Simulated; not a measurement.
# SnAu: how settings move the results

The task, for SnAu: sweep the occupation rule and width.

The COD entry's cell or inner coordinates are ideal or old and differ from later refinements, so a difference from it is no clean test against experiment.

Program: an electronic-structure code. Level of theory: DFT PBE, scalar-relativistic, plane waves, PAW. These are calculated values, not measurements.

2 further runs of the same task are left out: 1 for a known fault of the program, 1 set aside as unsound or not needed.

**1. The structure to begin with**

The structure is hexagonal, space group P6_3/mmc (No. 194). The conventional cell has a = 4.314 Å, b = 4.314 Å, c = 5.512 Å, α = 90.00°, β = 90.00°, γ = 120.00°. Around Sn (site symmetry -6m2) lie 6 Au at 2.85 Å. Au (site symmetry -3m) is surrounded by 2 Au at 2.76 Å and 6 Sn at 2.85 Å.

Coordinates:

```
CELL_PARAMETERS angstrom
4.31400 0.00000 0.00000
-2.15700 3.73603 0.00000
0.00000 0.00000 5.51200
ATOMIC_POSITIONS crystal
Sn 0.33333 0.66667 0.25000
Sn 0.66667 0.33333 0.75000
Au 0.00000 0.00000 0.00000
Au 0.00000 0.00000 0.50000
```

The structure comes from the Crystallography Open Database; it is used as listed.

**2. The base run, which the others are set against**

Contents of input.yaml:

```yaml
crystal:
  lattice:
    - [4.3139984447, 0.0, 0.0]
    - [-2.1569992223, 3.736032245, 0.0]
    - [0.0, 0.0, 5.512]
  atoms:
    - { symbol: Sn, position: [0.3333333333, 0.6666666667, 0.25] }
    - { symbol: Sn, position: [0.6666666667, 0.3333333333, 0.75] }
    - { symbol: Au, position: [0.0, 0.0, 0.0] }
    - { symbol: Au, position: [0.0, 0.0, 0.5] }
basis:
  ecutwfc: 420
kpoints:
  mp_grid: { grid: [12, 12, 8] }
hamiltonian:
  xc: pbe
scf:
  occupations: { method: gaussian, width: 0.1 }
output:
  forces: true
  stress: true
  eigenvalues: true
  populations: true
  write_density: true
  write_potential: true
  elf: true
  volumetric_format: npy
```

Its results, from an earlier run: -9586.9230 eV/atom at zero smearing, pressure 6.63 GPa, largest force 0.000 eV/Å, no gap on the mesh, in 6 SCF cycles and 11 s.

**3. Occupation rule and width: Gaussian 0.01 eV**

input.yaml: that of step 2 with these lines changed.

```diff
@@ -17,3 +17,3 @@
 scf:
-  occupations: { method: gaussian, width: 0.1 }
+  occupations: { method: gaussian, width: 0.01 }
 output:
@@ -22,6 +22 @@
   eigenvalues: true
-  populations: true
-  write_density: true
-  write_potential: true
-  elf: true
-  volumetric_format: npy
```

Command:

```bash
$ dft run input.yaml --threads 1 --pin off --max-ram 2560MiB --backend cpu --events-out ev --progress --plain --runs-dir out
```

Log (excerpt; [...] marks lines left out):

```text
Warning: RAYON_NUM_THREADS=1 ignored (pool sized by the plan → 1); use --threads N
[...]
Pseudopotentials: kind: paw
Pseudopotential: Sn, paw, valence charge 14, recommended cutoff 420 eV (normal), Sn.paw
Pseudopotential: Au, paw, valence charge 19, recommended cutoff 420 eV (normal), Au.paw
Functional definition: PBE
[...]
Crystal: 4 atoms, lattice volume = 88.838 Å³
Basis set: ecut = 420 eV, 1753 PW (Γ), exchange–correlation on 60×60×80 points (8 copies of the dense FFT grid, shifted against one another)
Bands: 40, of which v1, the nominal top of the filled ones, is band 33 counted from 1 (32 counted from 0)
Symmetry: 24 space group operations
Space group: P63/mmc (ITA 194), of the structure as read, at distance tolerance 4.5e-5 Å
k-points: 95 of 1152
[...]
SCF iter   1: F=—  HF=-38347.689928 eV  |F-HF|=—  |Δ(HF+E_count)|=         —  Δρ=1.62e-3  dr2=1.47e-3  ethr=1.77e-3  ⟨swp⟩=7.2  Hψ=15715  notcnv=0
[...]
SCF iter   6: F=-38347.691069 eV  HF=-38347.691069 eV  |F-HF|=2.98e-8  |Δ(HF+E_count)|=   1.02e-7  Δρ=5.24e-6  dr2=3.51e-8  ethr=1.52e-10  ⟨swp⟩=9.4  Hψ=17798  notcnv=0
[...]
SCF converged after 6 iterations
Free energy (F): -38347.691069 eV
[...]
E sigma→0 (E₀):  -38347.690983 eV
Entropy (-TS):   -0.000171 eV (-0.043 meV/atom)
Fermi energy:    14.721082 eV
[...]
--- Forces (eV/Å), atoms counted from 1 ---
  atom   1  Sn    -0.00000000    -0.00000000     0.00000000
  atom   2  Sn     0.00000000     0.00000000     0.00000000
  atom   3  Au     0.00000000    -0.00000000    -0.00000000
  atom   4  Au    -0.00000000     0.00000000     0.00000000
[...]
--- Stress (GPa, compression-positive) ---
        6.343083       0.000000       0.000000
        0.000000       6.343083       0.000000
        0.000000       0.000000       7.389705
  P = ⅓ Tr σ = 6.6920 GPa (66.920 kbar)
--- Band table (eV; the first three rows and the last of 95) ---
[...]
```

Run time: 8.1 s. Hardware: 1 thread of Intel Xeon 6975P-C (Granite Rapids), shared host; peak memory 0.56 GiB.

This run gives -9586.9227 eV/atom at zero smearing, pressure 6.69 GPa and no gap on the mesh.

**4. Occupation rule and width set to Gaussian 0.5 eV**

input.yaml: that of step 3 with these lines changed.

```diff
@@ -17,3 +17,3 @@
 scf:
-  occupations: { method: gaussian, width: 0.01 }
+  occupations: { method: gaussian, width: 0.5 }
 output:
```

Command:

```bash
$ dft run input.yaml --threads 1 --pin off --max-ram 2560MiB --backend cpu --events-out ev --progress --plain --runs-dir out
```

Log (excerpt; [...] marks lines left out):

```text
[...]
SCF converged after 6 iterations
Free energy (F): -38347.776829 eV
[...]
E sigma→0 (E₀):  -38347.690338 eV
Entropy (-TS):   -0.172983 eV (-43.246 meV/atom)
Fermi energy:    14.740058 eV
[...]
--- Forces (eV/Å), atoms counted from 1 ---
  atom   1  Sn     0.00000000    -0.00000000     0.00000000
  atom   2  Sn     0.00000000     0.00000000     0.00000000
  atom   3  Au     0.00000000    -0.00000000     0.00000000
  atom   4  Au     0.00000000    -0.00000000     0.00000000
[...]
--- Stress (GPa, compression-positive) ---
        6.260099       0.000000       0.000000
        0.000000       6.260099       0.000000
        0.000000       0.000000       7.573881
  P = ⅓ Tr σ = 6.6980 GPa (66.980 kbar)
--- Band table (eV; the first three rows and the last of 95) ---
[...]
```

Run time: 8.7 s. Hardware: 1 thread of Intel Xeon 6975P-C (Granite Rapids), shared host; peak memory 0.57 GiB.

This run gives -9586.9226 eV/atom at zero smearing, pressure 6.70 GPa and no gap on the mesh.

**5. Occupation rule and width: Fermi–Dirac 0.01 eV**

input.yaml: that of step 4 with these lines changed.

```diff
@@ -17,3 +17,3 @@
 scf:
-  occupations: { method: gaussian, width: 0.5 }
+  occupations: { method: fermi_dirac, width: 0.01 }
 output:
```

Command:

```bash
$ dft run input.yaml --threads 1 --pin off --max-ram 2560MiB --backend cpu --events-out ev --progress --plain --runs-dir out
```

Log (excerpt; [...] marks lines left out):

```text
[...]
SCF converged after 6 iterations
Free energy (F): -38347.691483 eV
[...]
E sigma→0 (E₀):  -38347.691058 eV
Entropy (-TS):   -0.000851 eV (-0.213 meV/atom)
Fermi energy:    14.726695 eV
[...]
--- Forces (eV/Å), atoms counted from 1 ---
  atom   1  Sn    -0.00000000    -0.00000000     0.00000000
  atom   2  Sn     0.00000000     0.00000000     0.00000000
  atom   3  Au     0.00000000    -0.00000000     0.00000000
  atom   4  Au    -0.00000000    -0.00000000    -0.00000000
[...]
--- Stress (GPa, compression-positive) ---
        6.300916       0.000000       0.000000
        0.000000       6.300916       0.000000
        0.000000       0.000000       7.391568
  P = ⅓ Tr σ = 6.6645 GPa (66.645 kbar)
--- Band table (eV; the first three rows and the last of 95) ---
[...]
```

It took 8.1 s on 1 thread of Intel Xeon 6975P-C (Granite Rapids), shared host; peak memory 0.56 GiB.

Read-out: -9586.9228 eV/atom at zero smearing, pressure 6.66 GPa and no gap on the mesh.

**6. Occupation rule and width: Fermi–Dirac 0.05 eV**

input.yaml: that of step 5 with these lines changed.

```diff
@@ -17,3 +17,3 @@
 scf:
-  occupations: { method: fermi_dirac, width: 0.01 }
+  occupations: { method: fermi_dirac, width: 0.05 }
 output:
```

Command:

```bash
$ dft run input.yaml --threads 1 --pin off --max-ram 2560MiB --backend cpu --events-out ev --progress --plain --runs-dir out
```

Log (excerpt; [...] marks lines left out):

```text
[...]
SCF converged after 6 iterations
Free energy (F): -38347.697657 eV
[...]
E sigma→0 (E₀):  -38347.691919 eV
Entropy (-TS):   -0.011476 eV (-2.869 meV/atom)
Fermi energy:    14.745724 eV
[...]
--- Forces (eV/Å), atoms counted from 1 ---
  atom   1  Sn    -0.00000000    -0.00000000     0.00000000
  atom   2  Sn     0.00000000     0.00000000     0.00000000
  atom   3  Au    -0.00000000     0.00000000    -0.00000000
  atom   4  Au    -0.00000000    -0.00000000     0.00000000
[...]
--- Stress (GPa, compression-positive) ---
        6.223440       0.000000       0.000000
        0.000000       6.223440       0.000000
        0.000000       0.000000       7.443396
  P = ⅓ Tr σ = 6.6301 GPa (66.301 kbar)
--- Band table (eV; the first three rows and the last of 95) ---
[...]
```

Run time: 9.8 s. Hardware: 1 thread of Intel Xeon 6975P-C (Granite Rapids), shared host; peak memory 0.56 GiB.

Read-out: -9586.9230 eV/atom at zero smearing, pressure 6.63 GPa and no gap on the mesh.

**7. Occupation rule and width: Methfessel–Paxton 0.02 eV**

input.yaml: that of step 6 with these lines changed.

```diff
@@ -17,3 +17,3 @@
 scf:
-  occupations: { method: fermi_dirac, width: 0.05 }
+  occupations: { method: methfessel_paxton, width: 0.02 }
 output:
```

Command:

```bash
$ dft run input.yaml --threads 1 --pin off --max-ram 2560MiB --backend cpu --events-out ev --progress --plain --runs-dir out
```

Log (excerpt; [...] marks lines left out):

```text
[...]
SCF converged after 6 iterations
Stability not checked: this state was not tested for a lower state beside it, because cold or Methfessel-Paxton smearing, or corrected tetrahedra, fill the levels in a way that the test cannot read (fill_not_monotonic; see scf.lower_state_search)
Free energy (F): -38347.690985 eV
[...]
E sigma→0 (E₀):  -38347.690968 eV
Entropy (-TS):   -0.000068 eV (-0.017 meV/atom)
Fermi energy:    14.721044 eV
[...]
--- Forces (eV/Å), atoms counted from 1 ---
  atom   1  Sn     0.00000000    -0.00000000     0.00000000
  atom   2  Sn    -0.00000000     0.00000000     0.00000000
  atom   3  Au    -0.00000000     0.00000000     0.00000000
  atom   4  Au     0.00000000    -0.00000000     0.00000000
[...]
--- Stress (GPa, compression-positive) ---
        6.333067       0.000000       0.000000
       -0.000000       6.333067       0.000000
        0.000000       0.000000       7.381080
  P = ⅓ Tr σ = 6.6824 GPa (66.824 kbar)
--- Band table (eV; the first three rows and the last of 95) ---
[...]
```

Wall time 9 s (1 thread of Intel Xeon 6975P-C (Granite Rapids), shared host); peak memory 0.56 GiB.

Read-out: -9586.9227 eV/atom at zero smearing, pressure 6.68 GPa and no gap on the mesh.

**8. Occupation rule and width: Methfessel–Paxton 0.1 eV**

input.yaml: that of step 7 with these lines changed.

```diff
@@ -17,3 +17,3 @@
 scf:
-  occupations: { method: methfessel_paxton, width: 0.02 }
+  occupations: { method: methfessel_paxton, width: 0.1 }
 output:
```

Command:

```bash
$ dft run input.yaml --threads 1 --pin off --max-ram 2560MiB --backend cpu --events-out ev --progress --plain --runs-dir out
```

Log (excerpt; [...] marks lines left out):

```text
Warning: RAYON_NUM_THREADS=1 ignored (pool sized by the plan → 1); use --threads N
[...]
Pseudopotentials: kind: paw
Pseudopotential: Sn, paw, valence charge 14, recommended cutoff 420 eV (normal), Sn.paw
Pseudopotential: Au, paw, valence charge 19, recommended cutoff 420 eV (normal), Au.paw
Functional definition: PBE
[...]
Crystal: 4 atoms, lattice volume = 88.838 Å³
Basis set: ecut = 420 eV, 1753 PW (Γ), exchange–correlation on 60×60×80 points (8 copies of the dense FFT grid, shifted against one another)
Bands: 40, of which v1, the nominal top of the filled ones, is band 33 counted from 1 (32 counted from 0)
Symmetry: 24 space group operations
Space group: P63/mmc (ITA 194), of the structure as read, at distance tolerance 4.5e-5 Å
k-points: 95 of 1152
[...]
SCF converged after 5 iterations
Stability not checked: this state was not tested for a lower state beside it, because cold or Methfessel-Paxton smearing, or corrected tetrahedra, fill the levels in a way that the test cannot read (fill_not_monotonic; see scf.lower_state_search)
Free energy (F): -38347.691801 eV
[...]
E sigma→0 (E₀):  -38347.691591 eV
Entropy (-TS):   -0.000841 eV (-0.210 meV/atom)
Fermi energy:    14.743239 eV
[...]
--- Forces (eV/Å), atoms counted from 1 ---
  atom   1  Sn    -0.00000000    -0.00000000     0.00000000
  atom   2  Sn     0.00000000     0.00000000     0.00000000
  atom   3  Au    -0.00000000     0.00000000     0.00000000
  atom   4  Au    -0.00000000     0.00000000     0.00000000
[...]
--- Stress (GPa, compression-positive) ---
        6.243252      -0.000000       0.000000
        0.000000       6.243252       0.000000
        0.000000       0.000000       7.441239
  P = ⅓ Tr σ = 6.6426 GPa (66.426 kbar)
--- Band table (eV; the first three rows and the last of 95) ---
[...]
```

Wall time 7.8 s (1 thread of Intel Xeon 6975P-C (Granite Rapids), shared host); peak memory 0.56 GiB.

Read-out: -9586.9229 eV/atom at zero smearing, pressure 6.64 GPa and no gap on the mesh.

**9. Occupation rule and width set to Methfessel–Paxton 0.3 eV**

input.yaml: that of step 8 with these lines changed.

```diff
@@ -17,3 +17,3 @@
 scf:
-  occupations: { method: methfessel_paxton, width: 0.1 }
+  occupations: { method: methfessel_paxton, width: 0.3 }
 output:
```

Command:

```bash
$ dft run input.yaml --threads 1 --pin off --max-ram 2560MiB --backend cpu --events-out ev --progress --plain --runs-dir out
```

Log (excerpt; [...] marks lines left out):

```text
[...]
SCF converged after 5 iterations
Stability not checked: this state was not tested for a lower state beside it, because cold or Methfessel-Paxton smearing, or corrected tetrahedra, fill the levels in a way that the test cannot read (fill_not_monotonic; see scf.lower_state_search)
Free energy (F): -38347.692433 eV
[...]
E sigma→0 (E₀):  -38347.692484 eV
Entropy (-TS):   0.000203 eV (0.051 meV/atom)
Fermi energy:    14.747185 eV
[...]
--- Forces (eV/Å), atoms counted from 1 ---
  atom   1  Sn    -0.00000000    -0.00000000     0.00000000
  atom   2  Sn     0.00000000     0.00000000     0.00000000
  atom   3  Au    -0.00000000    -0.00000000     0.00000000
  atom   4  Au    -0.00000000     0.00000000     0.00000000
[...]
--- Stress (GPa, compression-positive) ---
        6.201508       0.000000       0.000000
        0.000000       6.201508       0.000000
        0.000000       0.000000       7.401182
  P = ⅓ Tr σ = 6.6014 GPa (66.014 kbar)
--- Band table (eV; the first three rows and the last of 95) ---
[...]
```

It took 8.4 s on 1 thread of Intel Xeon 6975P-C (Granite Rapids), shared host; peak memory 0.55 GiB.

This run gives -9586.9231 eV/atom at zero smearing, pressure 6.60 GPa and no gap on the mesh.

[end of part 1 of 2]
